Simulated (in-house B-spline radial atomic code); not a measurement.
# K¹²⁺: ionisation energy by several methods

Aim: the ionisation energy of K¹²⁺ by several methods, each as the difference of two self-consistent energies (K¹²⁺ and the next ion, [He] 2s2 2p2).

Method: Dirac-Coulomb, several functionals; spherical all-electron atom at the radial basis limit. Code: in-house B-spline radial atomic code version 1.

## 1. Starting point

- element: potassium (Z = 19)
- charge: +12
- electrons: 7
- configuration: [He] 2s2 2p3
- nucleus: Fermi, rms radius 3.435 fm

The outer shells:

[He] 2s2 2p3
```
[He] core
2s [↑↓]
2p [↑ ][↑ ][↑ ]
```

The boxes only draw the filling; these runs are spin-restricted and spherical.

## 2. relativistic LDA

The run's settings:

```ini
Z = 19
electrons = 7.0
configuration = [He] 2s2 2p3
hamiltonian = dirac
method = lda_x_rel,vwn
spin_polarised = False
nucleus = fermi
rms_radius = 3.4349
mass_number = 39
atomic_mass = 38.96370648482
speed_of_light = 137.035999084
```

Main fields of the result record, rounded:

```text
{
  "status": "converged",
  "scf [iteration, energy, orbital gradient]": [
    [1, -505.07936231, 0.781],
    [2, -508.686544827, 0.137],
    [3, -508.746185391, 0.0583],
    [4, -508.75736299, 0.0249],
    [5, -508.759853639, 0.00359],
    [6, -508.759904977, 4.63e-06],
    [7, -508.759904977, 6.76e-08]
  ],
  "energy [hartree]": {"total": -508.759904977, "kinetic": 512.096263487, "nuclear": -1095.90729269, "coulomb": 94.7497873781, "xc": -19.6986631501},
  "qed [hartree]": {"self_energy": 0.1129458, "uehling": -0.00809541, "wichmann_kroll": 2.695592e-05},
  "recoil [hartree]": 0.006328168,
  "orbitals [hartree, bohr; first row names the columns]": [
    ["name", "occ", "eps", "<r>", "<r^2>", "<1/r>", "r_max", "density_at_nucleus", "small_component", "self_energy", "hyperfine_A/g_I (MHz)"],
    ["1s1/2", 2.0, -146.1199, 0.081067, 0.0088289, 18.691, 0.053156, 2344.7, 0.0045861, 0.051077, 1698900.0],
    ["2s1/2", 2.0, -26.862654, 0.36098, 0.15305, 4.1085, 0.30525, 227.94, 0.00088293, 0.0052624, 164450.0],
    ["2p1/2", 1.0, -24.831687, 0.31492, 0.12087, 4.0513, 0.24458, 0.64324, 0.00086296, -0.00011781, 48534.0],
    ["2p3/2", 2.0, -24.700535, 0.31691, 0.12227, 4.0149, 0.24629, "-", 0.00085738, 0.00019198, 9400.8]
  ],
  "sum_r [bohr^k]": {"-1": 57.67938, "1": 1.832851, "2": 0.6891617},
  "density_at_nucleus [bohr^-3]": 5145.854,
  "radius_at_0.001 [bohr]": 1.103,
  "radius_enclosing [bohr]": {"0.5": 0.2445, "0.9": 0.4897, "0.99": 0.7308},
  "slater [hartree]": {
    "F0(2s1/2,2s1/2)": 2.5031,
    "F0(2s1/2,2p1/2)": 2.6556,
    "G1(2s1/2,2p1/2)": 1.5218,
    "F0(2s1/2,2p3/2)": 2.6488,
    "G1(2s1/2,2p3/2)": 1.5243,
    "F0(2p1/2,2p1/2)": 2.8939,
    "F0(2p1/2,2p3/2)": 2.8845,
    "G2(2p1/2,2p3/2)": 1.3645,
    "F0(2p3/2,2p3/2)": 2.8752,
    "F2(2p3/2,2p3/2)": 1.3652
  },
  "ionisation_energy [hartree]": 26.0521763
}
```

Run time: 0.74 s. Hardware: 1 thread, shared host.

The run also solves the next ion with the same method; the record keeps the difference, ionisation_energy. radius_at_0.001 is where the density falls to 0.001 electrons per bohr³.

Radial density 4πr²n(r) and radial functions P(r) = rR(r):

| r (bohr) | 4πr²n | 2s1/2 | 2p3/2 |
| --- | --- | --- | --- |
| 0.00409 | 0.8623 | 0.1948 | 0.0039 |
| 0.00553 | 1.484 | 0.2553 | 0.0071 |
| 0.00748 | 2.506 | 0.3314 | 0.0127 |
| 0.0101 | 4.113 | 0.4236 | 0.0226 |
| 0.0137 | 6.563 | 0.5329 | 0.0401 |
| 0.0185 | 9.920 | 0.6503 | 0.0699 |
| 0.0250 | 14.08 | 0.7636 | 0.1199 |
| 0.0338 | 18.37 | 0.8468 | 0.2019 |
| 0.0457 | 21.37 | 0.8583 | 0.3307 |
| 0.0618 | 21.46 | 0.7427 | 0.5224 |
| 0.0836 | 18.12 | 0.4432 | 0.7870 |
| 0.113 | 13.51 | -0.0638 | 1.1117 |
| 0.153 | 11.51 | -0.7285 | 1.4476 |
| 0.207 | 13.41 | -1.3723 | 1.6885 |
| 0.280 | 14.92 | -1.7371 | 1.7065 |
| 0.378 | 11.47 | -1.6321 | 1.4313 |
| 0.511 | 5.132 | -1.1208 | 0.9365 |
| 0.691 | 1.128 | -0.5260 | 0.4393 |
| 0.934 | 0.09761 | -0.1516 | 0.1319 |
| 1.26 | 0.002518 | -0.0233 | 0.0220 |

On the record's full grid the radial density has clear maxima near r = 0.053, 0.28 bohr.

## 3. BP86, a GGA

Settings: those of step 2 with these lines changed.

```diff
@@ -4,3 +4,3 @@
 hamiltonian = dirac
-method = lda_x_rel,vwn
+method = b88,p86
 spin_polarised = False
```

From the record:

```text
{
  "status": "converged",
  "iterations": 7,
  "energy [hartree]": {"total": -510.829143299, "kinetic": 515.167870418, "nuclear": -1099.13546245, "coulomb": 94.9607540398, "xc": -21.8223053084},
  "breit [hartree]": {"gaunt": 0.1386132, "retardation": -0.008319434, "frequency_dependence": -0.0001056641},
  "qed [hartree]": {"self_energy": 0.1140704, "uehling": -0.008176615, "wichmann_kroll": 2.72222e-05},
  "recoil [hartree]": 0.006357672,
  "total_with_corrections [hartree]": -510.586676503,
  "orbitals [hartree, bohr; first row names the columns]": [
    ["name", "occ", "eps", "<r>"],
    ["1s1/2", 2.0, -146.86925, 0.080759],
    ["2s1/2", 2.0, -26.962404, 0.35981],
    ["2p1/2", 1.0, -24.866959, 0.31462],
    ["2p3/2", 2.0, -24.735273, 0.31661]
  ],
  "sum_r [bohr^k]": {"-1": 57.84928, "1": 1.828989, "2": 0.6861412},
  "ionisation_energy [hartree]": 26.0877846,
  "ionisation_energy_with_corrections [hartree]": 26.0792802
}
```

It took 0.3 s on 1 thread, shared host.

## 4. LDA (PW92)

Settings: those of step 3 with these lines changed.

```diff
@@ -4,3 +4,3 @@
 hamiltonian = dirac
-method = b88,p86
+method = lda,pw
 spin_polarised = False
```

From the record:

```text
{
  "status": "converged",
  "iterations": 7,
  "energy [hartree]": {"total": -509.080891951, "kinetic": 513.064627081, "nuclear": -1096.92526429, "coulomb": 94.8147069457, "xc": -20.0349616853},
  "breit [hartree]": {"gaunt": 0.1378441, "retardation": -0.008312973, "frequency_dependence": -0.0001052023},
  "qed [hartree]": {"self_energy": 0.1132702, "uehling": -0.008118827, "wichmann_kroll": 2.703343e-05},
  "recoil [hartree]": 0.006332193,
  "total_with_corrections [hartree]": -508.839955474,
  "orbitals [hartree, bohr; first row names the columns]": [
    ["name", "occ", "eps", "<r>"],
    ["1s1/2", 2.0, -146.376, 0.080972],
    ["2s1/2", 2.0, -26.884214, 0.36073],
    ["2p1/2", 1.0, -24.839532, 0.31481],
    ["2p3/2", 2.0, -24.708065, 0.31681]
  ],
  "sum_r [bohr^k]": {"-1": 57.73295, "1": 1.831823, "2": 0.6884515},
  "ionisation_energy [hartree]": 26.0596548,
  "ionisation_energy_with_corrections [hartree]": 26.0511716
}
```

Wall time 0.3 s (1 thread, shared host).

## 5. The ladder

| method | rung | total energy (hartree) | ΔSCF (eV) | −ε highest (eV) | ΔSCF less tabulated (eV) |
| --- | --- | --- | --- | --- | --- |
| relativistic LDA | LDA | -508.7599 | 708.92 | 672.14 (2p3/2) | -5.78 |
| LDA (PW92) | LDA | -509.0809 | 709.12 | 672.34 (2p3/2) | -5.58 |
| BP86 | GGA | -510.8291 | 709.88 | 673.08 (2p3/2) | -4.82 |

Tables give 714.7 ± 0.5 eV (semi-empirical; NIST Atomic Spectra Database) for the ionisation energy. BP86 misses by -4.82 eV, the least, and relativistic LDA by -5.78 eV (0.81 %), the most. All methods miss on the same side by much the same amount, which points to something that they share. Open shells are averaged (over orientations, and over spins where the run is restricted), while tables refer to the lowest levels. For the semilocal functionals minus the highest level recovers only 95 % of their own ΔSCF value, a mark of self-interaction.

Members of this set that are not shown: 1 used exact exchange with fractional occupations of an open shell, which is unsound here.

What each method cost (CPU seconds, one thread, shared host; runs marked * also made radial tables):

| method | CPU time | miss (eV) |
| --- | --- | --- |
| LDA (PW92) | 0.3 s | -5.58 |
| BP86 | 0.3 s | -4.82 |
| relativistic LDA* | 0.74 s | -5.78 |
